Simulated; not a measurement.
# Molecular dynamics of K8H2CF8

The input (input.yaml):

```yaml
accuracy: low
crystal:
  lattice:
    - [5.308827, 0.0, 0.0]
    - [0.0, 5.308827, 0.0]
    - [0.0, 0.0, 22.96324]
  atoms:
    - { symbol: K, position: [0.0, 0.0, 0.0435479] }
    - { symbol: F, position: [0.5, 0.0, 0.0435479] }
    - { symbol: K, position: [0.0, 0.5, 0.1591419] }
    - { symbol: F, position: [0.5, 0.5, 0.1591419] }
    - { symbol: K, position: [0.5, 0.0, 0.1591419] }
    - { symbol: F, position: [0.0, 0.0, 0.1591419] }
    - { symbol: K, position: [0.5, 0.5, 0.0435479] }
    - { symbol: F, position: [0.0, 0.5, 0.0435479] }
    - { symbol: K, position: [0.0, 0.0, 0.2747359] }
    - { symbol: F, position: [0.5, 0.0, 0.2747359] }
    - { symbol: K, position: [0.0, 0.5, 0.3903299] }
    - { symbol: F, position: [0.5, 0.5, 0.3903299] }
    - { symbol: K, position: [0.5, 0.0, 0.3903299] }
    - { symbol: F, position: [0.0, 0.0, 0.3903299] }
    - { symbol: K, position: [0.5, 0.5, 0.2747359] }
    - { symbol: F, position: [0.0, 0.5, 0.2747359] }
    - { symbol: C, position: [0.7651369, -0.0076145, 0.5813614] }
    - { symbol: H, position: [0.6201529, 0.0802475, 0.6074901] }
    - { symbol: H, position: [0.9101209, -0.0954764, 0.6074901] }
basis:
  ecutwfc: 420.0
kpoints:
  mp_grid: { grid: [2, 2, 1] }
hamiltonian:
  xc: lda
scf:
  occupations: { method: fermi_dirac, width: 0.02 }
  lower_state_search: "off"
md:
  timestep: 0.5
  n_steps: 400
  ensemble: nve
  initial_velocities: zero
  seed: 427448
  initial_site_velocities:
    - { site: 16, velocity: [0.0, 0.0, -0.011729] }
    - { site: 17, velocity: [0.0, 0.0, -0.011729] }
    - { site: 18, velocity: [0.0, 0.0, -0.011729] }
  constraints: [{ sites: [0, 1, 6, 7] }]
```

Launched with:

```bash
$ dft run input.yaml --threads 2 --pin off --max-ram 5120MiB --backend cpu --events-out ev --progress --plain --runs-dir out
```

It starts from an unrelaxed structure (largest force component 2.04 eV/Å).

Output, in part (step lines):

```
md step     0: t =     0.00 fs  T =    51.6 K  F+E_penalty+E_count = -18609.48296820 eV  E_kin = 0.099999 eV  conserved = -18609.38296924 eV  (11 SCF iters)
md step     1: t =     0.50 fs  T =    53.5 K  F+E_penalty+E_count = -18609.48680169 eV  E_kin = 0.103772 eV  conserved = -18609.38303008 eV  (17 SCF iters)
md step     2: t =     1.00 fs  T =    58.7 K  F+E_penalty+E_count = -18609.49701040 eV  E_kin = 0.113821 eV  conserved = -18609.38318912 eV  (19 SCF iters)
md step     3: t =     1.50 fs  T =    65.9 K  F+E_penalty+E_count = -18609.51110372 eV  E_kin = 0.127714 eV  conserved = -18609.38338932 eV  (20 SCF iters)
md step     4: t =     2.00 fs  T =    73.4 K  F+E_penalty+E_count = -18609.52592178 eV  E_kin = 0.142355 eV  conserved = -18609.38356663 eV  (19 SCF iters)
md step     5: t =     2.50 fs  T =    79.9 K  F+E_penalty+E_count = -18609.53862518 eV  E_kin = 0.154949 eV  conserved = -18609.38367568 eV  (5 SCF iters)
md step     6: t =     3.00 fs  T =    84.4 K  F+E_penalty+E_count = -18609.54742327 eV  E_kin = 0.163724 eV  conserved = -18609.38369928 eV  (6 SCF iters)
md step     7: t =     3.50 fs  T =    86.8 K  F+E_penalty+E_count = -18609.55186576 eV  E_kin = 0.168219 eV  conserved = -18609.38364652 eV  (7 SCF iters)
[... lines left out ...]
md step   399: t =   199.50 fs  T =   461.7 K  F+E_penalty+E_count = -18610.27764198 eV  E_kin = 0.895287 eV  conserved = -18609.38235541 eV  (4 SCF iters)
md step   400: t =   200.00 fs  T =   495.5 K  F+E_penalty+E_count = -18610.34342060 eV  E_kin = 0.960633 eV  conserved = -18609.38278763 eV  (7 SCF iters)
```

The steps, from the saved trajectory:

| time (fs) | T (K) | potential energy less start (eV) | conserved less start (meV/atom) |
| --- | --- | --- | --- |
| 0.0 | 52 | 0.000 | 0.00 |
| 6.5 | 89 | -0.074 | -0.02 |
| 13.0 | 62 | -0.020 | -0.01 |
| 19.5 | 106 | -0.105 | -0.03 |
| 26.0 | 82 | -0.059 | -0.02 |
| 32.5 | 130 | -0.153 | -0.04 |
| 39.0 | 98 | -0.091 | -0.02 |
| 45.5 | 152 | -0.195 | -0.04 |
| 52.0 | 127 | -0.146 | -0.02 |
| 58.5 | 178 | -0.245 | -0.03 |
| 65.0 | 130 | -0.153 | -0.01 |
| 71.5 | 192 | -0.273 | -0.02 |
| 78.0 | 157 | -0.205 | -0.01 |
| 84.5 | 195 | -0.279 | -0.03 |
| 91.0 | 173 | -0.235 | -0.02 |
| 97.5 | 211 | -0.309 | -0.03 |
| 104.0 | 201 | -0.290 | -0.02 |
| 110.5 | 250 | -0.385 | -0.03 |
| 117.0 | 261 | -0.406 | -0.01 |
| 123.5 | 345 | -0.569 | -0.01 |
| 130.0 | 431 | -0.736 | -0.02 |
| 136.5 | 439 | -0.752 | -0.01 |
| 143.0 | 576 | -1.018 | -0.02 |
| 149.5 | 743 | -1.341 | -0.03 |
| 156.0 | 796 | -1.444 | -0.05 |
| 162.5 | 813 | -1.478 | -0.10 |
| 169.0 | 573 | -1.011 | 0.00 |
| 175.5 | 857 | -1.563 | -0.08 |
| 182.0 | 560 | -0.986 | 0.00 |
| 188.5 | 683 | -1.226 | -0.06 |
| 195.0 | 703 | -1.265 | -0.10 |

The run went to its last step. The conserved energy stayed within 0.13 meV per atom of its start (net change 0.0095 meV per atom), so the integration is sound. A run of 0.2 ps of so small a system gives no equilibrium averages. Limits of this set-up: coarse k mesh, slab without dipole correction, open-shell adsorbate without spin, low accuracy level.

Mean squared displacements from the first frame to the last: K 0.06 Å², F 0.10 Å², C 9.60 Å², H 14.27 Å².

Last frame:

```xyz
19
Lattice="5.3088 0.0000 0.0000 0.0000 5.3088 0.0000 0.0000 0.0000 22.9632" Properties=species:S:1:pos:R:3
K 0.000 0.000 1.000
F 2.654 0.000 1.000
K -0.002 2.658 3.477
F 2.653 2.650 3.463
K 2.657 -0.003 3.491
F 0.003 0.004 3.551
K 2.654 2.654 1.000
F 0.000 2.654 1.000
K -0.010 0.013 6.045
F 2.655 -0.016 6.006
K -0.051 2.676 8.752
F 2.581 2.617 8.354
K 2.364 -0.045 8.589
F 0.070 0.017 8.486
K 2.661 2.640 5.986
F 0.009 2.668 6.117
C 4.876 0.057 10.361
H 5.774 0.701 10.815
H 5.831 -0.532 10.561
```

The run took 12 min on 2 threads of AMD EPYC 9R14 (Zen 4) (shared host), peak memory 1.1 GiB.
